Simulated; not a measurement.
**Ionising silver step by step, Ag to Ag²³⁺**

Aim: the successive ionisation energies of silver, each ion in the ground configuration that NIST lists, set against the tabulated values. The LB94 potential has no energy functional, so minus the highest eigenvalue is the estimate.

Method: non-relativistic Kohn-Sham, LB94 model potential, spin-polarised, spherical densities, point nucleus; open shells are filled with parallel spins first. Code: a radial shooting solver on a logarithmic mesh, Libxc functionals.

## Step 1: The atom as given

```
element             : silver (Z = 47)
charges             : 0 to 23
first configuration : [Kr] 4d10 5s1
last configuration  : [Ar] 3d6
```

Outer shells as boxes (Hund's rule):

Ag
```
[Kr] core
4d [↑↓][↑↓][↑↓][↑↓][↑↓]
5s [↑ ]
```

Ag²³⁺
```
[Ar] core
3d [↑↓][↑ ][↑ ][↑ ][↑ ]
```

LB94 adds a gradient term to the LDA potential that gives it a −1/r tail. It is a model potential with no energy functional, so Etot and Exc are not given.

## Step 2: Ag, [Kr] 4d10 5s1

The run's settings:

```text
Z 47
configuration [Kr] 4d10 5s1
relativity non-relativistic
functional lda,pw
model_potential LB94
spin polarised
nucleus point
```

## Step 3: Ag⁺, [Kr] 4d10

The run's settings:

```text
Z 47
configuration [Kr] 4d10
relativity non-relativistic
functional lda,pw
model_potential LB94
spin polarised
nucleus point
```

## Step 4: Ag²⁺, [Kr] 4d9

The run's settings:

```text
Z 47
configuration [Kr] 4d9
relativity non-relativistic
functional lda,pw
model_potential LB94
spin polarised
nucleus point
```

## Step 5: Ag³⁺, [Kr] 4d8

Settings, as their differences from step 4:

```diff
@@ -1,3 +1,3 @@
 Z 47
-configuration [Kr] 4d9
+configuration [Kr] 4d8
 relativity non-relativistic
```

## Step 6: Ag⁴⁺, [Kr] 4d7

Settings, as their differences from step 5:

```diff
@@ -1,3 +1,3 @@
 Z 47
-configuration [Kr] 4d8
+configuration [Kr] 4d7
 relativity non-relativistic
```

## Step 7: Ag⁵⁺, [Kr] 4d6

Settings, as their differences from step 6:

```diff
@@ -1,3 +1,3 @@
 Z 47
-configuration [Kr] 4d7
+configuration [Kr] 4d6
 relativity non-relativistic
```

## Step 8: Ag⁶⁺, [Kr] 4d5

The run's settings:

```text
Z 47
configuration [Kr] 4d5 5s0 5p0
relativity non-relativistic
functional lda,pw
model_potential LB94
spin polarised
nucleus point
```

## Step 9: Ag⁷⁺, [Kr] 4d4

The run's settings:

```text
Z 47
configuration [Kr] 4d4 5s0 5p0
relativity non-relativistic
functional lda,pw
model_potential LB94
spin polarised
nucleus point
```

## Step 10: Ag⁸⁺, [Kr] 4d3

The run's settings:

```text
Z 47
configuration [Kr] 4d3 5s0 5p0
relativity non-relativistic
functional lda,pw
model_potential LB94
spin polarised
nucleus point
```

## Step 11: Ag⁹⁺, [Kr] 4d2

The run's settings:

```text
Z 47
configuration [Kr] 4d2 5s0 5p0
relativity non-relativistic
functional lda,pw
model_potential LB94
spin polarised
nucleus point
```

## Step 12: Ag¹⁰⁺, [Kr] 4d1

The run's settings:

```text
Z 47
configuration [Kr] 4d1 5s0 5p0
relativity non-relativistic
functional lda,pw
model_potential LB94
spin polarised
nucleus point
```

## Step 13: Ag¹¹⁺, [Kr]

The run's settings:

```text
Z 47
configuration [Kr]
relativity non-relativistic
functional lda,pw
model_potential LB94
spin polarised
nucleus point
```

## Step 14: Ag¹²⁺, [Ar] 3d10 4s2 4p5

Settings, as their differences from step 13:

```diff
@@ -1,3 +1,3 @@
 Z 47
-configuration [Kr]
+configuration [Ar] 3d10 4s2 4p5
 relativity non-relativistic
```

## Step 15: Ag¹³⁺, [Ar] 3d10 4s2 4p4

The run's settings:

```text
Z 47
configuration [Ar] 3d10 4s2 4p4
relativity non-relativistic
functional lda,pw
model_potential LB94
spin polarised
nucleus point
```

## Step 16: Ag¹⁴⁺, [Ar] 3d10 4s2 4p3

The run's settings:

```text
Z 47
configuration [Ar] 3d10 4s2 4p3
relativity non-relativistic
functional lda,pw
model_potential LB94
spin polarised
nucleus point
```

## Step 17: Ag¹⁵⁺, [Ar] 3d10 4s2 4p2

The run's settings:

```text
Z 47
configuration [Ar] 3d10 4s2 4p2
relativity non-relativistic
functional lda,pw
model_potential LB94
spin polarised
nucleus point
```

## Step 18: Ag¹⁶⁺, [Ar] 3d10 4s2 4p1

The run's settings:

```text
Z 47
configuration [Ar] 3d10 4s2 4p1
relativity non-relativistic
functional lda,pw
model_potential LB94
spin polarised
nucleus point
```

## Step 19: Ag¹⁷⁺, [Ar] 3d10 4s2

The run's settings:

```text
Z 47
configuration [Ar] 3d10 4s2 4p0 5s0
relativity non-relativistic
functional lda,pw
model_potential LB94
spin polarised
nucleus point
```

## Step 20: Ag¹⁸⁺, [Ar] 3d10 4s1

The run's settings:

```text
Z 47
configuration [Ar] 3d10 4s1
relativity non-relativistic
functional lda,pw
model_potential LB94
spin polarised
nucleus point
```

## Step 21: Ag¹⁹⁺, [Ar] 3d10

The run's settings:

```text
Z 47
configuration [Ar] 3d10
relativity non-relativistic
functional lda,pw
model_potential LB94
spin polarised
nucleus point
```

## Step 22: Ag²⁰⁺, [Ar] 3d9

The run's settings:

```text
Z 47
configuration [Ar] 3d9
relativity non-relativistic
functional lda,pw
model_potential LB94
spin polarised
nucleus point
```

## Step 23: Ag²¹⁺, [Ar] 3d8

Settings, as their differences from step 22:

```diff
@@ -1,3 +1,3 @@
 Z 47
-configuration [Ar] 3d9
+configuration [Ar] 3d8
 relativity non-relativistic
```

## Step 24: Ag²²⁺, [Ar] 3d7

Settings, as their differences from step 23:

```diff
@@ -1,3 +1,3 @@
 Z 47
-configuration [Ar] 3d8
+configuration [Ar] 3d7
 relativity non-relativistic
```

## Step 25: Ag²³⁺, [Ar] 3d6

Settings, as their differences from step 24:

```diff
@@ -1,3 +1,3 @@
 Z 47
-configuration [Ar] 3d7
+configuration [Ar] 3d6
 relativity non-relativistic
```

What does the calculation give? Wanted: for each run, species; configuration; −ε(HOMO); NIST; error.

**Answer**, as computed:

```
species      configuration  −ε(HOMO) (eV)          NIST (eV)  error (%)
     Ag      [Kr] 4d10 5s1          8.572       7.576 (exp.)      +13.1
    Ag⁺          [Kr] 4d10         23.093      21.484 (exp.)       +7.5
   Ag²⁺           [Kr] 4d9         37.067   34.8 (semi-emp.)       +6.5
   Ag³⁺           [Kr] 4d8         52.421        49 (theory)       +7.0
   Ag⁴⁺           [Kr] 4d7         68.975        65 (theory)       +6.1
   Ag⁵⁺           [Kr] 4d6         86.631        82 (theory)       +5.6
   Ag⁶⁺           [Kr] 4d5         107.42       106 (theory)       +1.3
   Ag⁷⁺           [Kr] 4d4         126.97       125 (theory)       +1.6
   Ag⁸⁺           [Kr] 4d3         147.36       145 (theory)       +1.6
   Ag⁹⁺           [Kr] 4d2         168.56       167 (theory)       +0.9
  Ag¹⁰⁺           [Kr] 4d1         190.57       188 (theory)       +1.4
  Ag¹¹⁺               [Kr]         271.03  271.5 (semi-emp.)       -0.2
  Ag¹²⁺  [Ar] 3d10 4s2 4p5         295.96       294 (theory)       +0.7
  Ag¹³⁺  [Ar] 3d10 4s2 4p4         321.53       321 (theory)       +0.2
  Ag¹⁴⁺  [Ar] 3d10 4s2 4p3         349.84       347 (theory)       +0.8
  Ag¹⁵⁺  [Ar] 3d10 4s2 4p2         376.41       381 (theory)       -1.2
  Ag¹⁶⁺  [Ar] 3d10 4s2 4p1         403.56  408.4 (semi-emp.)       -1.2
  Ag¹⁷⁺      [Ar] 3d10 4s2         467.59       469 (theory)       -0.3
  Ag¹⁸⁺      [Ar] 3d10 4s1         497.07  500.9 (semi-emp.)       -0.8
  Ag¹⁹⁺          [Ar] 3d10         883.28       885 (theory)       -0.2
  Ag²⁰⁺           [Ar] 3d9         946.73       946 (theory)       +0.1
  Ag²¹⁺           [Ar] 3d8         1011.6      1013 (theory)       -0.1
  Ag²²⁺           [Ar] 3d7         1077.9      1082 (theory)       -0.4
  Ag²³⁺           [Ar] 3d6         1145.4      1149 (theory)       -0.3
```

What this shows: Reference values: NIST Atomic Spectra Database (exp. measured, semi-emp. semi-empirical, theory a theoretical value adopted there). The steepest step, after dividing by the final charge, comes at Ag¹⁹⁺ in [Ar] 3d10, where the value goes from 497.07 to 883.28 eV. There the highest level belongs to another shell. The eigenvalue estimates miss the measured or semi-empirical entries by +4.2 % in the signed mean; the largest miss is +13.1 % (Ag). Relativity is left out here, which matters for elements this heavy. Open shells are spherical and high-spin; term and fine-structure splittings are not resolved.

**Sources of the measured values.**

From NIST Atomic Spectra Database: ionisation energy of Ag 7.57623 eV; ionisation energy of Ag⁺ 21.4844 eV.

Timing: 24 timed runs behind this needed 0.08 to 2.5 s of wall time each (median 0.11 s), on one thread (processor not recorded).
